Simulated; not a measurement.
# GaSiH (triplet): PBE, BLYP, r2SCAN, B97M-V, PBE0, B3LYP over vertical spin and charge gaps, def2-QZVPP

Aim: run GaSiH (triplet) with these functionals over vertical spin and charge gaps, and hold them against the top wave-function level at the same points.

Method: def2-QZVPP, all electrons in the functionals; program: unnamed code, Gaussian basis.

Plan: PBE, BLYP, r2SCAN, B97M-V, PBE0, B3LYP, at charge 0, triplet; charge 0, singlet; charge 0, quintet; charge 1, doublet; charge 1, quartet.

10 further runs of the same task are left out: 10 set aside as unsound or not needed.

## 1. The system

The geometry is a PBE0/def2-TZVP stationary point (not a proven minimum). No spin-orbit coupling is included. The filled d shell of Ga may be among the frozen orbitals whatever the setting's name suggests; the logs give the count.

3 atoms, charge 0, spin multiplicity 3.

Atoms are counted from 1 here; the program's logs count them from 0.

Bond lengths: Si1–Ga2 2.455 Å, Si1–H3 1.509 Å. Angles: Ga2–Si1–H3 180.0°.

Coordinates:

```tsv
atom	x (Å)	y (Å)	z (Å)
Si1	0.00000	0.00000	0.31520
Ga2	0.00000	0.00000	-2.13970
H3	0.00000	0.00000	1.82450
```

No dispersion term is added; B97M-V holds VV10 nonlocal correlation. B3LYP takes the VWN-RPA correlation.

The geometry shown and the zero of energy belong to the point charge 0, triplet. The yardstick, RCCSD(T), and other wave-function levels (R restricted, U unrestricted, valence and pair active spaces) come from earlier runs.

## 2. PBE, charge 0, triplet

File in.yaml:

```yaml
crystal:
  periodic: [false, false, false]
  atoms:
    - {symbol: Si, position_ang: [0.000000, 0.000000, 0.315200]}
    - {symbol: Ga, position_ang: [0.000000, 0.000000, -2.139700]}
    - {symbol: H, position_ang: [0.000000, 0.000000, 1.824500]}
basis:
  gaussian: {orbitals: "def2-QZVPP.json"}
magnetization: {spin_polarized: true, initial_magnetization: 2}
hamiltonian: {xc: {name: PBE}}
output: {orbitals: {seedname: orbitals}}
```

Command:

```console
$ dft run in.yaml --threads 1 --pin off --events-out ev --progress --plain --max-ram 2393MiB
```

The program printed, shortened:

```text
Functional definition: PBE
  name "PBE"
  cite "Perdew, Burke & Ernzerhof, Phys. Rev. Lett. 77, 3865 (1996) doi:10.1103/PhysRevLett.77.3865"
  parent pbe
[...]
928 factors; their error is unknown
[...]
mean field -60259.41266997 eV, -2214.4925703246 hartree, gradient 3.5e-5 eV, S^2 2.012410; 0 other end points of the search recorded, 0 dependent functions left out
reference -60259.41271096 eV, -2214.4925718307 hartree; 24, 22 occupied and 165, 167 virtual orbitals, 928 factors
Total energy: -60259.41271096 eV, -2214.4925718307 hartree
```

Run time: 4.1 s. Hardware: 1 thread of Arm Neoverse V2, shared host.

From the report: ⟨S²⟩ of the determinant 2.012 (pure triplet: 2.00).

## 3. PBE, charge 0, singlet

in.yaml, as its differences from that of step 2:

```diff
@@ -8,3 +8,3 @@
   gaussian: {orbitals: "def2-QZVPP.json"}
-magnetization: {spin_polarized: true, initial_magnetization: 2}
+magnetization: {spin_polarized: true, initial_magnetization: 0}
 hamiltonian: {xc: {name: PBE}}
```

Same command.

The program printed, shortened:

```text
Functional definition: PBE
  name "PBE"
  cite "Perdew, Burke & Ernzerhof, Phys. Rev. Lett. 77, 3865 (1996) doi:10.1103/PhysRevLett.77.3865"
  parent pbe
[...]
928 factors; their error is unknown
[...]
mean field -60259.19876749 eV, -2214.4847095534 hartree, gradient 1.7e-5 eV, S^2 1.010213; 9 other end points of the search recorded, 0 dependent functions left out
reference -60259.19880605 eV, -2214.4847109703 hartree; 23, 23 occupied and 166, 166 virtual orbitals, 928 factors
Total energy: -60259.19880605 eV, -2214.4847109703 hartree
```

It took 29 s on 1 thread of Arm Neoverse V2, shared host; peak memory 0.43 GiB.

From the report: ⟨S²⟩ of the determinant 1.010 (pure singlet: 0.00). The determinant is far from a pure spin state, so its energy mixes those of several spin states (harmless only where they are near-degenerate, as at dissociation).

From charge 0, triplet: +0.214 eV.

## 4. PBE, charge 0, quintet

in.yaml, as its differences from that of step 3:

```diff
@@ -8,3 +8,3 @@
   gaussian: {orbitals: "def2-QZVPP.json"}
-magnetization: {spin_polarized: true, initial_magnetization: 0}
+magnetization: {spin_polarized: true, initial_magnetization: 4}
 hamiltonian: {xc: {name: PBE}}
```

The command is unchanged.

The program printed, shortened:

```text
Functional definition: PBE
  name "PBE"
  cite "Perdew, Burke & Ernzerhof, Phys. Rev. Lett. 77, 3865 (1996) doi:10.1103/PhysRevLett.77.3865"
  parent pbe
[...]
928 factors; their error is unknown
[...]
mean field -60256.29174248 eV, -2214.3778783545 hartree, gradient 1.3e-5 eV, S^2 6.006767; 6 other end points of the search recorded, 0 dependent functions left out
reference -60256.29178548 eV, -2214.3778799350 hartree; 25, 21 occupied and 164, 168 virtual orbitals, 928 factors
Total energy: -60256.29178548 eV, -2214.3778799350 hartree
```

It took 16 s on 1 thread of Arm Neoverse V2, shared host; peak memory 0.38 GiB.

From the report: ⟨S²⟩ of the determinant 6.007 (pure quintet: 6.00).

From charge 0, triplet: +3.121 eV.

## 5. PBE, charge 1, doublet

in.yaml, as its differences from that of step 4:

```diff
@@ -8,3 +8,4 @@
   gaussian: {orbitals: "def2-QZVPP.json"}
-magnetization: {spin_polarized: true, initial_magnetization: 4}
+total_charge: 1
+magnetization: {spin_polarized: true, initial_magnetization: 1}
 hamiltonian: {xc: {name: PBE}}
```

The command is unchanged.

The program printed, shortened:

```text
Functional definition: PBE
  name "PBE"
  cite "Perdew, Burke & Ernzerhof, Phys. Rev. Lett. 77, 3865 (1996) doi:10.1103/PhysRevLett.77.3865"
  parent pbe
[...]
928 factors; their error is unknown
[...]
mean field -60251.66983175 eV, -2214.2080262683 hartree, gradient 3.8e-6 eV, S^2 0.756631; 10 other end points of the search recorded, 0 dependent functions left out
reference -60251.66987740 eV, -2214.2080279459 hartree; 23, 22 occupied and 166, 167 virtual orbitals, 928 factors
Total energy: -60251.66987740 eV, -2214.2080279459 hartree
```

Run time: 25 s. Hardware: 1 thread of Arm Neoverse V2, shared host; peak memory 0.43 GiB.

From the report: ⟨S²⟩ of the determinant 0.757 (pure doublet: 0.75).

From charge 0, triplet: +7.743 eV.

## 6. PBE, charge 1, quartet

in.yaml, as its differences from that of step 5:

```diff
@@ -9,3 +9,3 @@
 total_charge: 1
-magnetization: {spin_polarized: true, initial_magnetization: 1}
+magnetization: {spin_polarized: true, initial_magnetization: 3}
 hamiltonian: {xc: {name: PBE}}
```

Launched as before.

The program printed, shortened:

```text
Functional definition: PBE
  name "PBE"
  cite "Perdew, Burke & Ernzerhof, Phys. Rev. Lett. 77, 3865 (1996) doi:10.1103/PhysRevLett.77.3865"
  parent pbe
[...]
928 factors; their error is unknown
[...]
mean field -60250.84338330 eV, -2214.1776548479 hartree, gradient 1.1e-5 eV, S^2 3.754789; 0 other end points of the search recorded, 0 dependent functions left out
reference -60250.84343487 eV, -2214.1776567429 hartree; 24, 21 occupied and 165, 168 virtual orbitals, 928 factors
Total energy: -60250.84343487 eV, -2214.1776567429 hartree
```

Run time: 4.4 s. Hardware: 1 thread of Arm Neoverse V2, shared host.

From the report: ⟨S²⟩ of the determinant 3.755 (pure quartet: 3.75).

From charge 0, triplet: +8.569 eV.

## 7. BLYP, charge 0, triplet

in.yaml, as its differences from that of step 6:

```diff
@@ -8,5 +8,3 @@
   gaussian: {orbitals: "def2-QZVPP.json"}
-total_charge: 1
-magnetization: {spin_polarized: true, initial_magnetization: 3}
-hamiltonian: {xc: {name: PBE}}
-output: {orbitals: {seedname: orbitals}}
+magnetization: {spin_polarized: true, initial_magnetization: 2}
+hamiltonian: {xc: {name: BLYP}}
```

The command is unchanged.

The program printed, shortened:

```text
Functional definition: BLYP
  name "BLYP"
  cite "Becke, Phys. Rev. A 38, 3098 (1988) doi:10.1103/PhysRevA.38.3098"
  cite "Lee, Yang & Parr, Phys. Rev. B 37, 785 (1988) doi:10.1103/PhysRevB.37.785"
[...]
928 factors; their error is unknown
[...]
mean field -60273.50173999 eV, -2215.0103340978 hartree, gradient 3.8e-5 eV, S^2 2.007706; 0 other end points of the search recorded, 0 dependent functions left out
reference -60273.50201184 eV, -2215.0103440880 hartree; 24, 22 occupied and 165, 167 virtual orbitals, 928 factors
Total energy: -60273.50201184 eV, -2215.0103440880 hartree
```

Wall time 4.1 s (1 thread of Arm Neoverse V2, shared host).

From the report: ⟨S²⟩ of the determinant 2.008 (pure triplet: 2.00).

## 8. BLYP, charge 0, singlet

in.yaml, as its differences from that of step 7:

```diff
@@ -8,3 +8,3 @@
   gaussian: {orbitals: "def2-QZVPP.json"}
-magnetization: {spin_polarized: true, initial_magnetization: 2}
+magnetization: {spin_polarized: true, initial_magnetization: 0}
 hamiltonian: {xc: {name: BLYP}}
```

The command is unchanged.

The program printed, shortened:

```text
Functional definition: BLYP
  name "BLYP"
  cite "Becke, Phys. Rev. A 38, 3098 (1988) doi:10.1103/PhysRevA.38.3098"
  cite "Lee, Yang & Parr, Phys. Rev. B 37, 785 (1988) doi:10.1103/PhysRevB.37.785"
[...]
928 factors; their error is unknown
[...]
mean field -60273.35975352 eV, -2215.0051161913 hartree, gradient 1.1e-5 eV, S^2 1.007273; 9 other end points of the search recorded, 0 dependent functions left out
reference -60273.36002316 eV, -2215.0051261005 hartree; 23, 23 occupied and 166, 166 virtual orbitals, 928 factors
Total energy: -60273.36002316 eV, -2215.0051261005 hartree
```

Wall time 31 s (1 thread of Arm Neoverse V2, shared host); peak memory 0.43 GiB.

From the report: ⟨S²⟩ of the determinant 1.007 (pure singlet: 0.00). The determinant is far from a pure spin state, so its energy mixes those of several spin states (harmless only where they are near-degenerate, as at dissociation).

From charge 0, triplet: +0.142 eV.

## 9. BLYP, charge 0, quintet

in.yaml, as its differences from that of step 8:

```diff
@@ -8,3 +8,3 @@
   gaussian: {orbitals: "def2-QZVPP.json"}
-magnetization: {spin_polarized: true, initial_magnetization: 0}
+magnetization: {spin_polarized: true, initial_magnetization: 4}
 hamiltonian: {xc: {name: BLYP}}
```

Same command.

The program printed, shortened:

```text
Functional definition: BLYP
  name "BLYP"
  cite "Becke, Phys. Rev. A 38, 3098 (1988) doi:10.1103/PhysRevA.38.3098"
  cite "Lee, Yang & Parr, Phys. Rev. B 37, 785 (1988) doi:10.1103/PhysRevB.37.785"
[...]
928 factors; their error is unknown
[...]
mean field -60270.11227369 eV, -2214.8857735086 hartree, gradient 1.1e-5 eV, S^2 6.004421; 6 other end points of the search recorded, 0 dependent functions left out
reference -60270.11254473 eV, -2214.8857834692 hartree; 25, 21 occupied and 164, 168 virtual orbitals, 928 factors
Total energy: -60270.11254473 eV, -2214.8857834692 hartree
```

Wall time 17 s (1 thread of Arm Neoverse V2, shared host); peak memory 0.38 GiB.

From the report: ⟨S²⟩ of the determinant 6.004 (pure quintet: 6.00).

From charge 0, triplet: +3.389 eV.

## 10. BLYP, charge 1, doublet

in.yaml, as its differences from that of step 9:

```diff
@@ -8,3 +8,4 @@
   gaussian: {orbitals: "def2-QZVPP.json"}
-magnetization: {spin_polarized: true, initial_magnetization: 4}
+total_charge: 1
+magnetization: {spin_polarized: true, initial_magnetization: 1}
 hamiltonian: {xc: {name: BLYP}}
```

Launched as before.

The program printed, shortened:

```text
Functional definition: BLYP
  name "BLYP"
  cite "Becke, Phys. Rev. A 38, 3098 (1988) doi:10.1103/PhysRevA.38.3098"
  cite "Lee, Yang & Parr, Phys. Rev. B 37, 785 (1988) doi:10.1103/PhysRevB.37.785"
[...]
928 factors; their error is unknown
[...]
mean field -60266.03413193 eV, -2214.7359045632 hartree, gradient 1.3e-5 eV, S^2 0.754593; 10 other end points of the search recorded, 0 dependent functions left out
reference -60266.03442838 eV, -2214.7359154576 hartree; 23, 22 occupied and 166, 167 virtual orbitals, 928 factors
Total energy: -60266.03442838 eV, -2214.7359154576 hartree
```

Run time: 27 s. Hardware: 1 thread of Arm Neoverse V2, shared host; peak memory 0.43 GiB.

From the report: ⟨S²⟩ of the determinant 0.755 (pure doublet: 0.75).

From charge 0, triplet: +7.468 eV.

## 11. BLYP, charge 1, quartet

in.yaml, as its differences from that of step 10:

```diff
@@ -9,3 +9,3 @@
 total_charge: 1
-magnetization: {spin_polarized: true, initial_magnetization: 1}
+magnetization: {spin_polarized: true, initial_magnetization: 3}
 hamiltonian: {xc: {name: BLYP}}
```

Same command.

The program printed, shortened:

```text
Functional definition: BLYP
  name "BLYP"
  cite "Becke, Phys. Rev. A 38, 3098 (1988) doi:10.1103/PhysRevA.38.3098"
  cite "Lee, Yang & Parr, Phys. Rev. B 37, 785 (1988) doi:10.1103/PhysRevB.37.785"
[...]
928 factors; their error is unknown
[...]
mean field -60264.92844770 eV, -2214.6952714174 hartree, gradient 1.3e-5 eV, S^2 3.753367; 0 other end points of the search recorded, 0 dependent functions left out
reference -60264.92874393 eV, -2214.6952823037 hartree; 24, 21 occupied and 165, 168 virtual orbitals, 928 factors
Total energy: -60264.92874393 eV, -2214.6952823037 hartree
```

It took 5.5 s on 1 thread of Arm Neoverse V2, shared host.

From the report: ⟨S²⟩ of the determinant 3.753 (pure quartet: 3.75).

From charge 0, triplet: +8.573 eV.

## 12. r2SCAN, charge 0, triplet

in.yaml, as its differences from that of step 11:

```diff
@@ -8,4 +8,3 @@
   gaussian: {orbitals: "def2-QZVPP.json"}
-total_charge: 1
-magnetization: {spin_polarized: true, initial_magnetization: 3}
-hamiltonian: {xc: {name: BLYP}}
+magnetization: {spin_polarized: true, initial_magnetization: 2}
+hamiltonian: {xc: {name: r2SCAN}}
```

Launched as before.

The program printed, shortened:

```text
Functional definition: r2SCAN
  name "r2SCAN"
  cite "Furness, Kaplan, Ning, Perdew & Sun, J. Phys. Chem. Lett. 11, 8208 (2020) doi:10.1021/acs.jpclett.0c02405"
  cite "Furness, Kaplan, Ning, Perdew & Sun, J. Phys. Chem. Lett. 11, 9248 (2020) doi:10.1021/acs.jpclett.0c03077"
  parent r2scan
[...]
928 factors; their error is unknown
[...]
mean field -60270.07025771 eV, -2214.8842294501 hartree, gradient 3.3e-5 eV, S^2 2.029187; 0 other end points of the search recorded, 0 dependent functions left out
reference -60270.07027772 eV, -2214.8842301852 hartree; 24, 22 occupied and 165, 167 virtual orbitals, 928 factors
Total energy: -60270.07027772 eV, -2214.8842301852 hartree
```

Run time: 12 s. Hardware: 1 thread of Arm Neoverse V2, shared host; peak memory 0.27 GiB.

From the report: ⟨S²⟩ of the determinant 2.029 (pure triplet: 2.00).

## 13. r2SCAN, charge 0, singlet

in.yaml, as its differences from that of step 12:

```diff
@@ -8,3 +8,3 @@
   gaussian: {orbitals: "def2-QZVPP.json"}
-magnetization: {spin_polarized: true, initial_magnetization: 2}
+magnetization: {spin_polarized: true, initial_magnetization: 0}
 hamiltonian: {xc: {name: r2SCAN}}
```

Launched as before.

The program printed, shortened:

```text
Functional definition: r2SCAN
  name "r2SCAN"
  cite "Furness, Kaplan, Ning, Perdew & Sun, J. Phys. Chem. Lett. 11, 8208 (2020) doi:10.1021/acs.jpclett.0c02405"
  cite "Furness, Kaplan, Ning, Perdew & Sun, J. Phys. Chem. Lett. 11, 9248 (2020) doi:10.1021/acs.jpclett.0c03077"
  parent r2scan
[...]
928 factors; their error is unknown
[...]
mean field -60269.91357459 eV, -2214.8784714517 hartree, gradient 7.2e-5 eV, S^2 1.021859; 7 other end points of the search recorded, 0 dependent functions left out
reference -60269.91359492 eV, -2214.8784721985 hartree; 23, 23 occupied and 166, 166 virtual orbitals, 928 factors
Total energy: -60269.91359492 eV, -2214.8784721985 hartree
```

Run time: 64 s. Hardware: 1 thread of Arm Neoverse V2, shared host; peak memory 0.48 GiB.

From the report: ⟨S²⟩ of the determinant 1.022 (pure singlet: 0.00). The determinant is far from a pure spin state, so its energy mixes those of several spin states (harmless only where they are near-degenerate, as at dissociation).

From charge 0, triplet: +0.157 eV.

## 14. r2SCAN, charge 0, quintet

in.yaml, as its differences from that of step 13:

```diff
@@ -8,3 +8,3 @@
   gaussian: {orbitals: "def2-QZVPP.json"}
-magnetization: {spin_polarized: true, initial_magnetization: 0}
+magnetization: {spin_polarized: true, initial_magnetization: 4}
 hamiltonian: {xc: {name: r2SCAN}}
```

Launched as before.

The program printed, shortened:

```text
Functional definition: r2SCAN
  name "r2SCAN"
  cite "Furness, Kaplan, Ning, Perdew & Sun, J. Phys. Chem. Lett. 11, 8208 (2020) doi:10.1021/acs.jpclett.0c02405"
  cite "Furness, Kaplan, Ning, Perdew & Sun, J. Phys. Chem. Lett. 11, 9248 (2020) doi:10.1021/acs.jpclett.0c03077"
  parent r2scan
[...]
928 factors; their error is unknown
[...]
mean field -60267.20789086 eV, -2214.7790394084 hartree, gradient 2.6e-5 eV, S^2 6.020740; 6 other end points of the search recorded, 0 dependent functions left out
reference -60267.20791130 eV, -2214.7790401596 hartree; 25, 21 occupied and 164, 168 virtual orbitals, 928 factors
Total energy: -60267.20791130 eV, -2214.7790401596 hartree
```

Wall time 37 s (1 thread of Arm Neoverse V2, shared host); peak memory 0.42 GiB.

From the report: ⟨S²⟩ of the determinant 6.021 (pure quintet: 6.00).

From charge 0, triplet: +2.862 eV.

## 15. r2SCAN, charge 1, doublet

in.yaml, as its differences from that of step 14:

```diff
@@ -8,3 +8,4 @@
   gaussian: {orbitals: "def2-QZVPP.json"}
-magnetization: {spin_polarized: true, initial_magnetization: 4}
+total_charge: 1
+magnetization: {spin_polarized: true, initial_magnetization: 1}
 hamiltonian: {xc: {name: r2SCAN}}
```

Same command.

The program printed, shortened:

```text
Functional definition: r2SCAN
  name "r2SCAN"
  cite "Furness, Kaplan, Ning, Perdew & Sun, J. Phys. Chem. Lett. 11, 8208 (2020) doi:10.1021/acs.jpclett.0c02405"
  cite "Furness, Kaplan, Ning, Perdew & Sun, J. Phys. Chem. Lett. 11, 9248 (2020) doi:10.1021/acs.jpclett.0c03077"
  parent r2scan
[...]
928 factors; their error is unknown
[...]
mean field -60262.18281965 eV, -2214.5943714475 hartree, gradient 2.1e-5 eV, S^2 0.918758; 14 other end points of the search recorded, 0 dependent functions left out
reference -60262.18283886 eV, -2214.5943721536 hartree; 23, 22 occupied and 166, 167 virtual orbitals, 928 factors
Total energy: -60262.18283886 eV, -2214.5943721536 hartree
```

Wall time 82 s (1 thread of Arm Neoverse V2, shared host); peak memory 0.52 GiB.

From the report: ⟨S²⟩ of the determinant 0.919 (pure doublet: 0.75).

From charge 0, triplet: +7.887 eV.

## 16. r2SCAN, charge 1, quartet

in.yaml, as its differences from that of step 15:

```diff
@@ -9,3 +9,3 @@
 total_charge: 1
-magnetization: {spin_polarized: true, initial_magnetization: 1}
+magnetization: {spin_polarized: true, initial_magnetization: 3}
 hamiltonian: {xc: {name: r2SCAN}}
```

The command is unchanged.

The program printed, shortened:

```text
Functional definition: r2SCAN
  name "r2SCAN"
  cite "Furness, Kaplan, Ning, Perdew & Sun, J. Phys. Chem. Lett. 11, 8208 (2020) doi:10.1021/acs.jpclett.0c02405"
  cite "Furness, Kaplan, Ning, Perdew & Sun, J. Phys. Chem. Lett. 11, 9248 (2020) doi:10.1021/acs.jpclett.0c03077"
  parent r2scan
[...]
928 factors; their error is unknown
[...]
mean field -60261.59936134 eV, -2214.5729297500 hartree, gradient 7.1e-5 eV, S^2 3.767338; 0 other end points of the search recorded, 0 dependent functions left out
reference -60261.59938247 eV, -2214.5729305266 hartree; 24, 21 occupied and 165, 168 virtual orbitals, 928 factors
Total energy: -60261.59938247 eV, -2214.5729305266 hartree
```

Wall time 11 s (1 thread of Arm Neoverse V2, shared host); peak memory 0.27 GiB.

From the report: ⟨S²⟩ of the determinant 3.767 (pure quartet: 3.75).

From charge 0, triplet: +8.471 eV.

## 17. B97M-V, charge 0, triplet

in.yaml, as its differences from that of step 16:

```diff
@@ -8,4 +8,3 @@
   gaussian: {orbitals: "def2-QZVPP.json"}
-total_charge: 1
-magnetization: {spin_polarized: true, initial_magnetization: 3}
-hamiltonian: {xc: {name: r2SCAN}}
+magnetization: {spin_polarized: true, initial_magnetization: 2}
+hamiltonian: {xc: {name: B97M-V}}
```

The command is unchanged.

The program printed, shortened:

```text
Functional definition: B97M-V
  name "B97M-V"
  cite "Mardirossian & Head-Gordon, J. Chem. Phys. 142, 074111 (2015) doi:10.1063/1.4907719"
  cite "Becke, J. Chem. Phys. 107, 8554 (1997) doi:10.1063/1.475007"
  cite "Vydrov & Van Voorhis, J. Chem. Phys. 133, 244103 (2010) doi:10.1063/1.3521275"
  # Of w^i u^j: cxij and so on, Table III.
[...]
  gx(w, u) = cx00 + cx01*u + cx02*u^2 + (cx10 + cx11*u)*w
[...]
  gos(w, u) = cos00 + cos01*u + cos03*u^3 + cos10*w + cos32*w^3*u^2
[...]
      + integral(e_c_pw_mod_opposite_spin*gos(b97_w_opposite, b97_u_opposite)) + vv10(b, c)
928 factors; their error is unknown
[...]
mean field -60258.97404676 eV, -2214.4764512188 hartree, gradient 3.5e-5 eV, S^2 2.015648; 0 other end points of the search recorded, 0 dependent functions left out
reference -60258.97410569 eV, -2214.4764533846 hartree; 24, 22 occupied and 165, 167 virtual orbitals, 928 factors
Total energy: -60258.97410569 eV, -2214.4764533846 hartree
```

It took 16 s on 1 thread of Arm Neoverse V2, shared host; peak memory 0.33 GiB.

From the report: ⟨S²⟩ of the determinant 2.016 (pure triplet: 2.00).

## 18. B97M-V, charge 0, singlet

in.yaml, as its differences from that of step 17:

```diff
@@ -8,3 +8,3 @@
   gaussian: {orbitals: "def2-QZVPP.json"}
-magnetization: {spin_polarized: true, initial_magnetization: 2}
+magnetization: {spin_polarized: true, initial_magnetization: 0}
 hamiltonian: {xc: {name: B97M-V}}
```

Same command.

The program printed, shortened:

```text
Functional definition: B97M-V
  name "B97M-V"
  cite "Mardirossian & Head-Gordon, J. Chem. Phys. 142, 074111 (2015) doi:10.1063/1.4907719"
  cite "Becke, J. Chem. Phys. 107, 8554 (1997) doi:10.1063/1.475007"
  cite "Vydrov & Van Voorhis, J. Chem. Phys. 133, 244103 (2010) doi:10.1063/1.3521275"
  # Of w^i u^j: cxij and so on, Table III.
[...]
  gx(w, u) = cx00 + cx01*u + cx02*u^2 + (cx10 + cx11*u)*w
[...]
  gos(w, u) = cos00 + cos01*u + cos03*u^3 + cos10*w + cos32*w^3*u^2
[...]
      + integral(e_c_pw_mod_opposite_spin*gos(b97_w_opposite, b97_u_opposite)) + vv10(b, c)
928 factors; their error is unknown
[...]
mean field -60258.69319231 eV, -2214.4661300081 hartree, gradient 9.8e-6 eV, S^2 1.007625; 9 other end points of the search recorded, 0 dependent functions left out
reference -60258.69324836 eV, -2214.4661320681 hartree; 23, 23 occupied and 166, 166 virtual orbitals, 928 factors
Total energy: -60258.69324836 eV, -2214.4661320681 hartree
```

It took 1.7 min on 1 thread of Arm Neoverse V2, shared host; peak memory 0.55 GiB.

From the report: ⟨S²⟩ of the determinant 1.008 (pure singlet: 0.00). The determinant is far from a pure spin state, so its energy mixes those of several spin states (harmless only where they are near-degenerate, as at dissociation).

From charge 0, triplet: +0.281 eV.

[end of part 1 of 2]
